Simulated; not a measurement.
# ScAg: response to strain, part 2 of 2

ScAg is deformed so: equal xx and yy strain of -1 %. What stress and forces result, by LAPW, PAW and all-electron datasets made for the crystal?

DFT PBEsol; a database cell (COD). «Crystal datasets» are all-electron PAW datasets made for this crystal. The steps go on from the part before.

## (5) All-electron PAW on datasets made for the crystal

Contents of input.yaml:

```yaml
crystal:
  lattice:
    - [3.37788, 0.0, 0.0]
    - [0.0, 3.37788, 0.0]
    - [0.0, 0.0, 3.412]
  atoms:
    - { symbol: Sc, position: [0.5, 0.5, 0.5] }
    - { symbol: Ag, position: [0.0, 0.0, 0.0] }
kpoints:
  mp_grid: { grid: [10, 10, 10] }
scf:
  occupations: { method: fermi_dirac, width: 0.05 }
hamiltonian:
  xc: pbesol
  pseudopotentials: { kind: all_electron, datasets: crystal }
output:
  forces: true
  stress: true
  eigenvalues: true
  efg: { contact_densities: true }
```

On the command line:

```bash
> dft run input.yaml --threads 1 --pin off --max-ram 3072MiB --backend cpu --events-out ev --progress --plain --runs-dir out
```

Output:

```text
hamiltonian.pseudopotentials.datasets: crystal makes datasets for this crystal and solves the spheres of its atoms anew in each pass: cutoff 260.0 eV, the density's 1040.0 eV; for an error of 0.50 meV an atom under PBE, 1.0 meV for the cell; an energy difference from a run of another recipe may be off by several times the error for the cell, under r2SCAN by more, where some 0.1 meV an atom stays at smaller errors; Sc in spheres of 1.376 Å, 11 of its electrons in bands; Ag in spheres of 1.376 Å, 19 of its electrons in bands
band count auto-derived: 21 (N_el = 30.0; filled up to band 15; 19 by the electrons, moments and atoms)
Ag: output.efg is read without spin–orbit coupling, which moves field gradients at and beside such atoms by some per cent and up to a factor of two; PAW files take it under magnetization.noncollinear and magnetization.spin_orbit
Engine: dft
Pseudopotentials: kind: all_electron
Pseudopotential: Sc, paw, valence charge 11, recommended cutoff 260 eV (normal), Koelling and Harmon's equation, gaussian nucleus
Pseudopotential: Ag, paw, valence charge 19, recommended cutoff 260 eV (normal), Koelling and Harmon's equation, gaussian nucleus
Functional definition: PBEsol
  exchange = pbesol_x
  correlation = pbesol_c
Crystal: 2 atoms, lattice volume = 38.931 Å³
Basis set: ecut = 260 eV, 373 PW (Γ), exchange–correlation on 36×36×36 points (8 copies of the dense FFT grid, shifted against one another)
Bands: 21, of which v1, the nominal top of the filled ones, is band 15 counted from 1 (14 counted from 0)
Symmetry: 16 space group operations
Space group: P4/mmm (ITA 123), of the structure as read, at distance tolerance 3.4e-5 Å
k-points: 126 of 1000
Non-local potential: Sc, projectors of the file, l = 0: 2, l = 1: 2, l = 2: 2
Non-local potential: Ag, projectors of the file, l = 0: 2, l = 1: 2, l = 2: 2
PAW form: soft (Blöchl's): semilocal exchange-correlation on the pseudo side does not see the compensation charge
PAW one-centre angular grid: Sc, 590 points (default); XC on its mesh's 1957 points in the sphere
PAW one-centre angular grid: Ag, 590 points (default); XC on its mesh's 1875 points in the sphere
Initial density: superposition of atomic densities (neutral atoms: chi_scale 0, normalization atom)
Initial wavefunctions: pseudopotential atomic-orbital guess
Functional: x = pbesol(κ = 0.804, μ = 0.12345679012345678), c = pbesol(β = 0.046)
iter 1 solved again at ethr=1.77e-2 eV; its pass at ethr=1.00e-1 eV (dr2=5.31e0 eV) is discarded
SCF iter   1: F=—  HF=-165360.826465 eV  |F-HF|=—  |Δ(HF+E_count)|=         —  Δρ=1.09e-1  dr2=5.34e0  ethr=1.77e-2  ⟨swp⟩=2.0  Hψ=13042  notcnv=0
preconditioner: auto → none  [metal: Δε(μ)=0.015 eV  Ē_g=6.408 eV  σ=0.050 eV  W_gap=0.07  n_scr=6 (ndim 8)  ℏωp=22.3 eV  f_vac=0.000  D(μ)=2.35/eV (n_scr^D=26)  sad-step TF]
iter 2 solved again at ethr=1.10e-3 eV; its pass at ethr=1.77e-2 eV (dr2=3.30e-1 eV) is discarded
SCF iter   2: F=—  HF=-165360.029378 eV  |F-HF|=—  |Δ(HF+E_count)|=   7.97e-1  Δρ=2.66e-2  dr2=3.29e-1  ethr=1.10e-3  ⟨swp⟩=2.3  Hψ=10812  notcnv=0  defer=2
SCF iter   3: F=—  HF=-165359.728708 eV  |F-HF|=—  |Δ(HF+E_count)|=   3.01e-1  Δρ=1.11e-2  dr2=6.42e-2  ethr=1.10e-3  ⟨swp⟩=3.5  Hψ=6378  notcnv=0
SCF iter   4: F=—  HF=-165359.735636 eV  |F-HF|=—  |Δ(HF+E_count)|=   6.93e-3  Δρ=8.51e-3  dr2=4.01e-2  ethr=2.14e-4  ⟨swp⟩=3.3  Hψ=7755  notcnv=0
SCF iter   5: F=—  HF=-165359.740787 eV  |F-HF|=—  |Δ(HF+E_count)|=   5.15e-3  Δρ=5.24e-3  dr2=1.16e-2  ethr=1.34e-4  ⟨swp⟩=3.1  Hψ=5684  notcnv=0
SCF iter   6: F=—  HF=-165359.746002 eV  |F-HF|=—  |Δ(HF+E_count)|=   5.22e-3  Δρ=7.58e-4  dr2=2.68e-4  ethr=3.86e-5  ⟨swp⟩=2.9  Hψ=5009  notcnv=0  defer=1
SCF iter   7: F=—  HF=-165359.747994 eV  |F-HF|=—  |Δ(HF+E_count)|=   1.99e-3  Δρ=2.24e-4  dr2=5.02e-6  ethr=8.93e-7  ⟨swp⟩=3.0  Hψ=6014  notcnv=0
SCF iter   8: F=—  HF=-165359.747990 eV  |F-HF|=—  |Δ(HF+E_count)|=   4.76e-6  Δρ=4.47e-5  dr2=3.54e-7  ethr=1.67e-8  ⟨swp⟩=2.9  Hψ=4948  notcnv=0
SCF iter   9: F=—  HF=-165359.747990 eV  |F-HF|=—  |Δ(HF+E_count)|=   8.46e-8  Δρ=1.07e-5  dr2=6.36e-8  ethr=1.18e-9  ⟨swp⟩=3.0  Hψ=5680  notcnv=0
SCF iter  10: F=-165359.747990 eV  HF=-165359.747990 eV  |F-HF|=6.69e-10  |Δ(HF+E_count)|=   1.81e-8  Δρ=2.09e-6  dr2=1.39e-9  ethr=2.12e-10  ⟨swp⟩=3.0  Hψ=5010  notcnv=0
SCF 1 converged in 10 iterations: F = -165359.747993 eV  dr2 = 1.39e-9
  Residual-converged pass: ⟨swp⟩=3.5  Hψ=6033  notcnv=0  max |occ|·‖R‖ = 5.2e-6 eV (tolerance 5.3e-6 eV)  dr2=1.52e-9  dr2_onsite=5.55e-10  max |Δocc| = 2.2e-9
SCF converged after 10 iterations
Free energy (F): -165359.747993 eV
Harris-Foulkes:  -165359.747993 eV  (|F-HF|=6.69e-10)
Internal energy: -165359.733408 eV  (E = F + TS)
E sigma→0 (E₀):  -165359.740701 eV
Entropy (-TS):   -0.014585 eV (-7.292 meV/atom)
Past the cutoff: the bands carry plane waves up to 1.75 times it, of which those up to 1.5 times it add -0.000608 eV an atom, each by itself; the spheres take 0.000296 eV an atom off the energy for waves past 1.75 times it
By the cutoff:   a pressure is off by up to 0.007 GPa (1.2 times the spheres' own share and the shells' term, over an atom's volume, and 0.004 GPa: a bound that held against runs at twice the plane waves)
Past the cutoffs: a stress includes -0.0002 GPa for waves and charges beyond them, in addition to the slope of what the spheres take
In the spheres:  the bands' charges fall short by 1.2e-6 e at most (sound up to 1e-3)
Fermi energy:    14.711612 eV
--- Per-component energies (eV) ---
  The terms above E_closure are by the made datasets' own strengths, without shells solved beside the bands.
--- Forces (eV/Å), atoms counted from 1 ---
  atom   1  Sc     0.00000000    -0.00000000    -0.00000000
  atom   2  Ag    -0.00000000     0.00000000     0.00000000
  max |Σ_I F_I| component: 1.42e-29 eV/Å
--- Stress (GPa, compression-positive) ---
       -0.378096      -0.000000       0.000000
       -0.000000      -0.378096      -0.000000
        0.000000      -0.000000      -0.576645
  P = ⅓ Tr σ = -0.4443 GPa (-4.443 kbar)
--- PAW observables at the nuclei: V_zz in 10²¹ V/m², potentials from the cell's mean, atoms counted from 1 ---
  atom   1  Sc V_zz =    -0.066310   η = 0.0000   by run symmetry: allowed
            electrostatic potential = -2371.388567 V   contact ρ = 48475.573074 e/Å³
  atom   2  Ag V_zz =    -0.041057   η = 0.0000   by run symmetry: allowed
            electrostatic potential = -7476.400409 V   contact ρ = 947044.969132 e/Å³
--- Band table (eV; the first three rows and the last of 126) ---
  k-point 0: bands = ["-77.8510", "-41.3168", "-41.3144", "-41.3144", "-35.1043", "-13.7409", "-13.7347", "-13.7347", "7.7464", "8.9176", "8.9200", "9.9756", "9.9756", "9.9997", "15.2438", "15.2806", "17.4580", "17.4580", "17.4744"]
  k-point 1: bands = ["-77.8510", "-41.3179", "-41.3143", "-41.3143", "-35.1031", "-13.7555", "-13.7338", "-13.7338", "7.8992", "8.9473", "8.9864", "9.9553", "9.9553", "10.0109", "15.1985", "15.2646", "17.2223", "17.2223", "17.4509"]
  k-point 2: bands = ["-77.8509", "-41.3207", "-41.3141", "-41.3141", "-35.0997", "-13.7935", "-13.7314", "-13.7314", "8.3249", "9.0273", "9.1909", "9.9030", "9.9030", "10.0404", "15.0770", "15.0869", "16.7375", "16.7375", "17.3892"]
  k-point 125: bands = ["-77.8497", "-41.3254", "-41.3246", "-41.3246", "-35.0661", "-13.8626", "-13.8626", "-13.8530", "9.2400", "9.2554", "9.2554", "10.5467", "10.5709", "13.4029", "13.4311", "13.4311", "17.9757", "18.0153", "18.4440"]
```

Run time: 18 s. Hardware: 1 thread of Arm Neoverse V1, shared host; peak memory 0.56 GiB.

Read from it: pressure -0.44 GPa; no gap; Vzz Sc1 -0.07 (η = 0.00), Ag2 -0.04 (η = 0.00) (10²¹ V/m²).

## (6) Side by side

Stress (GPa, compression positive):

```
          method     xx     yy     zz    yz    xz    xy
            LAPW  -0.38  -0.38  -0.58  0.00  0.00  0.00
             PAW  -0.37  -0.37  -0.57  0.00  0.00  0.00
crystal datasets  -0.38  -0.38  -0.58  0.00  0.00  0.00
```

| method | pressure (GPa) | Vzz Sc1 (10²¹ V/m²) | Vzz Ag2 (10²¹ V/m²) | SCF cycles, all passes |
| --- | --- | --- | --- | --- |
| LAPW | -0.45 | – | – | 8 |
| PAW | -0.44 | -0.07 | -0.04 | 6 |
| crystal datasets | -0.44 | -0.07 | -0.04 | 10 |

## (7) What came out

This closing draws on all 2 parts.

```
                                 quantity                                              value
                                 pressure  LAPW -0.45, PAW -0.44, crystal datasets -0.44 GPa
largest shear or deviatoric stress (LAPW)                                           0.13 GPa
```

What this shows: The largest part of the stress beyond the pressure is 0.13 GPa in size, in the zz component; the atoms are carried along and not relaxed. No run of the undeformed cell stands beside it, so the pressure holds what the given cell had before the change. PAW: stress within 0.01 GPa of LAPW. Crystal datasets: stress within 0.01 GPa of LAPW.
